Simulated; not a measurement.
# Ti3InC: a line through an energy map

How does the energy of Ti3InC (Pm-3m, No. 221; 5 atoms in the cell) vary with engineering shear strain xy, at equal normal strain along x and y = −2.75 %?

Computed with an electronic-structure code (DFT PBE, scalar-relativistic, plane waves, PAW, unless a step's input says otherwise).

12 further runs of the same task are left out: 12 set aside as unsound or not needed.

## Step 1: The starting structure

The structure is cubic, space group Pm-3m (No. 221). The conventional cell has a = 4.246 Å, b = 4.246 Å, c = 4.246 Å, α = 90.00°, β = 90.00°, γ = 90.00°. Ti (site symmetry 4/mmm) has 2 C at 2.12 Å as nearest neighbours. In (site symmetry m-3m) has 12 Ti at 3.00 Å as nearest neighbours. Around C (site symmetry m-3m) lie 6 Ti at 2.12 Å.

Coordinates:

```
Ti In C
1.0
     4.24618    0.00000    0.00000
     0.00000    4.24618    0.00000
     0.00000    0.00000    4.24618
Ti In C
3 1 1
Direct
  0.50000 0.50000 0.00000
  0.50000 0.00000 0.50000
  0.00000 0.50000 0.50000
  0.00000 0.00000 0.00000
  0.50000 0.50000 0.50000
```

It goes back to an entry of the Materials Project, which need not be the stable form.

This cell was relaxed beforehand with the same method: volume 15.31 Å³/atom, gap on the mesh none (metal).

## Step 2: Plan of the line

The energy is mapped over two homogeneous strains (x along [1 0 0], y along [0 1 0], z along [0 0 1] of the conventional cell).

The axes are (1) engineering shear strain xy: 9 values from −22.0 %; (2) equal normal strain along x and y: 9 values from −11.00 %.

Nothing else is relaxed (symmetry fixes all fractional coordinates). Energies count from the relaxed crystal. Points are written as (first, second).

## Step 3: Point (−22.0 %, −2.75 %)

Input file input.yaml:

```yaml
crystal:
  lattice:
    - [4.1294082411, -0.4670795954, 0.0]
    - [-0.4670795954, 4.1294082411, 0.0]
    - [0.0, 0.0, 4.2461781399]
  atoms:
    - { symbol: Ti, position: [0.5, 0.5, 0.0] }
    - { symbol: Ti, position: [0.5, 0.0, 0.5] }
    - { symbol: Ti, position: [0.0, 0.5, 0.5] }
    - { symbol: In, position: [0.0, 0.0, 0.0] }
    - { symbol: C, position: [0.5, 0.5, 0.5] }
basis:
  ecutwfc: 520.0
kpoints:
  mp_grid: { grid: [10, 10, 10] }
hamiltonian:
  xc: pbe
scf:
  occupations: { method: gaussian, width: 0.15 }
output:
  forces: true
  stress: true
  eigenvalues: true
```

On the command line:

```bash
dft run input.yaml --threads 2 --pin off --max-ram 4096MiB --backend cpu --events-out ev --progress --plain --runs-dir out
```

The program printed, cut to the lines that bear on the results:

```text
Warning: RAYON_NUM_THREADS=2 ignored (pool sized by the plan → 2); use --threads N
[...]
Pseudopotentials: kind: paw
Pseudopotential: Ti, paw, valence charge 12, recommended cutoff 420 eV (normal), Ti.paw
Pseudopotential: In, paw, valence charge 13, recommended cutoff 420 eV (normal), In.paw
Pseudopotential: C, paw, valence charge 4, recommended cutoff 420 eV (normal), C.paw
Functional definition: PBE
[...]
Crystal: 5 atoms, lattice volume = 71.480 Å³
Basis set: ecut = 520 eV, 1927 PW (Γ), exchange–correlation on 64×64×64 points (8 copies of the dense FFT grid, shifted against one another)
Bands: 32, of which v1, the nominal top of the filled ones, is band 27 counted from 1 (26 counted from 0)
Symmetry: 8 space group operations
Space group: Cmmm (ITA 65), of the structure as read, at distance tolerance 4.2e-5 Å
k-points: 186 of 1000
[...]
SCF iter   1: F=—  HF=-13349.211943 eV  |F-HF|=—  |Δ(HF+E_count)|=         —  Δρ=6.50e-3  dr2=3.40e-2  ethr=1.77e-3  ⟨swp⟩=4.9  Hψ=23382  notcnv=0
[...]
SCF iter   7: F=-13349.206718 eV  HF=-13349.206718 eV  |F-HF|=6.01e-9  |Δ(HF+E_count)|=   1.79e-9  Δρ=3.30e-6  dr2=8.66e-9  ethr=1.89e-10  ⟨swp⟩=5.1  Hψ=20816  notcnv=0
[...]
SCF converged after 7 iterations
Free energy (F): -13349.206718 eV
[...]
E sigma→0 (E₀):  -13349.188468 eV
Entropy (-TS):   -0.036501 eV (-7.300 meV/atom)
Fermi energy:    14.858708 eV
[...]
--- Forces (eV/Å), atoms counted from 1 ---
  atom   1  Ti     0.00000000     0.00000000     0.00000000
  atom   2  Ti     0.00000000     0.00000000     0.00000000
  atom   3  Ti     0.00000000     0.00000000     0.00000000
  atom   4  In    -0.00000000    -0.00000000     0.00000000
  atom   5  C      0.00000000     0.00000000     0.00000000
[...]
--- Stress (GPa, compression-positive) ---
       21.290782      24.589532       0.000000
       24.589532      21.290782       0.000000
        0.000000       0.000000       4.502165
  P = ⅓ Tr σ = 15.6946 GPa (156.946 kbar)
--- Band table (eV; the first three rows and the last of 186) ---
[...]
```

Wall time 14 s (2 threads of Arm Neoverse V1, shared host); peak memory 0.67 GiB.

That is 282 meV/atom from the zero.

## Step 4: Changed: ecutwfc 18.4 Ry, occupations.method cold, preconditioner kerker_dos

input.yaml, as its differences from that of step 3:

```diff
@@ -12,3 +12,3 @@
 basis:
-  ecutwfc: 520.0
+  ecutwfc: "18.4 Ry"
 kpoints:
@@ -18,6 +18,7 @@
 scf:
-  occupations: { method: gaussian, width: 0.15 }
+  occupations: { method: cold, width: 0.15 }
+  mixing: { preconditioner: kerker_dos }
 output:
   forces: true
+  eigenvalues: true
   stress: true
-  eigenvalues: true
```

On the command line:

```bash
dft run input.yaml --threads 2 --pin off --max-ram 4096MiB --backend cpu --events-out ev --progress --plain --runs-dir out
```

The program printed:

```text
Warning: basis.ecutwfc = 250.34475346308957 eV is below the records' recommended 420 eV, and the density's cutoff is lower with it unless basis.ecutrho_ratio is high enough to keep the records' density cutoff: compare with a run at a higher cutoff
Warning: RAYON_NUM_THREADS=2 ignored (pool sized by the plan → 2); use --threads N
Engine: dft, aarch64-unknown-linux-gnu
[... 5 set-up lines as earlier in the session ...]
  parameter kappa = 0.804
  parameter beta = 0.06672455060314922
  exchange = pbe_x(kappa = kappa, mu = beta*pi^2/3)
  correlation = pbe_c(beta = beta)
Crystal: 5 atoms, lattice volume = 71.480 Å³
Basis set: ecut = 250.34475346308957 eV, 653 PW (Γ), exchange–correlation on 48×48×48 points (8 copies of the dense FFT grid, shifted against one another)
Bands: 32, of which v1, the nominal top of the filled ones, is band 27 counted from 1 (26 counted from 0)
[... 2 set-up lines as earlier in the session ...]
k-points: 186 of 1000
Non-local potential: Ti, projectors of the file, l = 0: 3, l = 1: 2, l = 2: 3, l = 3: 1
Non-local potential: In, projectors of the file, l = 0: 2, l = 1: 2, l = 2: 2, l = 3: 2
Non-local potential: C, projectors of the file, l = 0: 2, l = 1: 2, l = 2: 1
PAW form: soft (Blöchl's): semilocal exchange-correlation on the pseudo side does not see the compensation charge
PAW one-centre angular grid: Ti, 590 points (default); XC on 64 Gauss nodes
PAW one-centre angular grid: In, 590 points (default); XC on 64 Gauss nodes
PAW one-centre angular grid: C, 110 points (default); XC on 64 Gauss nodes
Initial density: superposition of atomic densities (neutral atoms: chi_scale 0, normalization atom), corrected by the library's trained network
Initial wavefunctions: pseudopotential atomic-orbital guess
Functional: x = pbe(κ = 0.804, μ = 0.2195149727645171), c = pbe(β = 0.06672455060314922)
SCF iter   1: F=—  HF=-13344.898031 eV  |F-HF|=—  |Δ(HF+E_count)|=         —  Δρ=2.64e-2  dr2=2.33e-1  ethr=1.77e-3  ⟨swp⟩=4.2  Hψ=23250  notcnv=0
SCF iter   2: F=—  HF=-13344.756343 eV  |F-HF|=—  |Δ(HF+E_count)|=   1.42e-1  S|Δr|=    0.00e0  Δρ=1.12e-2  dr2=4.93e-2  ethr=4.40e-4  ⟨swp⟩=2.0  Hψ=13358  notcnv=0  defer=33
SCF iter   3: F=—  HF=-13344.752772 eV  |F-HF|=—  |Δ(HF+E_count)|=   3.57e-3  S|Δr|=    0.00e0  Δρ=5.40e-3  dr2=2.83e-2  ethr=9.30e-5  ⟨swp⟩=2.2  Hψ=10773  notcnv=0  defer=33
SCF iter   4: F=—  HF=-13344.751580 eV  |F-HF|=—  |Δ(HF+E_count)|=   1.19e-3  S|Δr|=    0.00e0  Δρ=3.12e-3  dr2=9.54e-3  ethr=5.35e-5  ⟨swp⟩=2.0  Hψ=7200  notcnv=0  defer=33
SCF iter   5: F=—  HF=-13344.750804 eV  |F-HF|=—  |Δ(HF+E_count)|=   7.76e-4  S|Δr|=    0.00e0  Δρ=1.23e-3  dr2=1.25e-3  ethr=1.80e-5  ⟨swp⟩=1.7  Hψ=6144  notcnv=0  defer=33
SCF iter   6: F=—  HF=-13344.750638 eV  |F-HF|=—  |Δ(HF+E_count)|=   1.66e-4  S|Δr|=    0.00e0  Δρ=3.38e-4  dr2=8.54e-5  ethr=2.35e-6  ⟨swp⟩=2.0  Hψ=6874  notcnv=0  defer=33
SCF iter   7: F=—  HF=-13344.750104 eV  |F-HF|=—  |Δ(HF+E_count)|=   5.34e-4  S|Δr|=    0.00e0  Δρ=6.84e-5  dr2=3.98e-6  ethr=1.61e-7  ⟨swp⟩=2.0  Hψ=7655  notcnv=0  defer=33
SCF iter   8: F=—  HF=-13344.750103 eV  |F-HF|=—  |Δ(HF+E_count)|=   8.51e-7  S|Δr|=    0.00e0  Δρ=9.19e-6  dr2=1.16e-7  ethr=7.51e-9  ⟨swp⟩=2.0  Hψ=7522  notcnv=0  defer=33
SCF iter   9: F=-13344.750103 eV  HF=-13344.750103 eV  |F-HF|=4.76e-9  |Δ(HF+E_count)|=   2.28e-8  S|Δr|=    0.00e0  Δρ=2.90e-6  dr2=8.83e-9  ethr=1.89e-10  ⟨swp⟩=4.3  Hψ=17908  notcnv=0
SCF 1 converged in 9 iterations: F = -13344.750103 eV  dr2 = 8.83e-9
SCF converged after 9 iterations
Stability not checked: this state was not tested for a lower state beside it, because cold or Methfessel-Paxton smearing, or corrected tetrahedra, fill the levels in a way that the test cannot read (fill_not_monotonic; see scf.lower_state_search)
Free energy (F): -13344.750103 eV
Harris-Foulkes:  -13344.750103 eV  (|F-HF|=4.76e-9)
Internal energy: -13344.748863 eV  (E = F + TS)
E sigma→0 (E₀):  -13344.749690 eV
Entropy (-TS):   -0.001240 eV (-0.248 meV/atom)
Fermi energy:    14.848752 eV
--- Per-component energies (eV) ---
  E_band       = -368.097162
  E_kinetic    = 1181.860749
  E_local      = -3299.654849  (includes V_loc(G=0)·N_el)
  E_nonlocal   = 406.308255
  E_hartree    = 1356.874669
  E_xc         = -566.450430
  E_vxc        = -538.756987  (∫ρ·V_xc dr)
  E_paw        = -7396.802680  (= ΣΔE_a)
  E_vpaw       = -831.610102  (= ΣTr[D̂ρ^β])
  E_aug_tail   = 0.006488  (compensation charges beyond the density's cutoff)
  E_ewald      = -5026.891065
  E_smearing   = -0.001240  (= −TS)
  E_closure    = -0.000000  (closes the sum)
  Σ components = -13344.750103   (vs F -13344.750103, Δ=0.00e0)
--- Forces (eV/Å), atoms counted from 1 ---
  atom   1  Ti     0.00000000     0.00000000     0.00000000
  atom   2  Ti     0.00000000     0.00000000     0.00000000
  atom   3  Ti     0.00000000    -0.00000000     0.00000000
  atom   4  In    -0.00000000    -0.00000000     0.00000000
  atom   5  C      0.00000000     0.00000000     0.00000000
  max |Σ_I F_I| component: 5.52e-29 eV/Å
--- Stress (GPa, compression-positive) ---
       20.316681      25.909252       0.000000
       25.909252      20.316681       0.000000
        0.000000       0.000000       1.223281
  P = ⅓ Tr σ = 13.9522 GPa (139.522 kbar)
--- Band table (eV; the first three rows and the last of 186) ---
  k-point 0: bands = ["-42.3581", "-42.2009", "-42.0575", "-18.8232", "-18.6919", "-18.6317", "-18.5762", "-18.3402", "-18.3389", "-18.2971", "-18.2897", "-17.8027", "0.1847", "0.3151", "0.3158", "0.4030", "0.4044", "2.9642", "7.2828", "12.7032", "12.8415", "13.1680", "13.1978", "13.4160", "13.5307", "13.6449", "13.9297", "15.7050", "16.0831", "16.9709", "17.0752", "17.2915"]
  k-point 1: bands = ["-42.3558", "-42.2020", "-42.0568", "-18.8099", "-18.6570", "-18.6189", "-18.5890", "-18.3507", "-18.3225", "-18.3040", "-18.2893", "-17.7916", "0.2052", "0.3119", "0.3370", "0.4027", "0.4178", "3.0278", "7.3385", "12.3333", "12.8064", "13.1097", "13.2616", "13.4677", "13.5344", "13.7167", "13.9424", "15.5846", "15.8013", "16.6270", "17.2997", "17.3675"]
  k-point 2: bands = ["-42.3523", "-42.2047", "-42.0575", "-18.8011", "-18.6403", "-18.6055", "-18.5784", "-18.3597", "-18.3417", "-18.3199", "-18.3044", "-17.7847", "0.2032", "0.3219", "0.3395", "0.3984", "0.4397", "3.2024", "7.4770", "11.6943", "12.6825", "12.9270", "13.1981", "13.4447", "13.4565", "13.9231", "13.9537", "15.2469", "15.4297", "16.3610", "17.2100", "17.3309"]
  k-point 185: bands = ["-42.3407", "-42.2022", "-42.0679", "-18.9128", "-18.7149", "-18.6637", "-18.6439", "-18.3177", "-18.2847", "-18.2452", "-18.2277", "-17.7604", "0.2116", "0.3108", "0.3471", "0.4156", "0.5187", "5.5338", "8.7407", "9.5280", "9.9500", "10.2114", "12.6391", "13.6192", "14.0987", "14.1748", "14.8250", "15.2024", "15.3266", "15.6139", "16.6311", "16.9404"]
```

Run time: 6.7 s. Hardware: 2 threads of Arm Neoverse V1, shared host; peak memory 0.44 GiB.

```csv
run,ending,energy change,pressure (GPa),gap (eV),force (eV/Å),cycles,time
step 3,converged,0,15.7,0.00,0.00,7,14 s
variant,converged,+887.8 meV/atom (σ→0),14.0,0.00,0.00,9,6.7 s
```

More than one kind of setting changed, and this run alone doesn't tell their shares apart. The log warns that the cutoff is under what these potentials recommend, so the shift holds truncation error. Cost: 9 SCF cycles against 7, 6.7 s against 14 s. These settings are too coarse to quote as the system's properties.

[end of part 1 of 2]
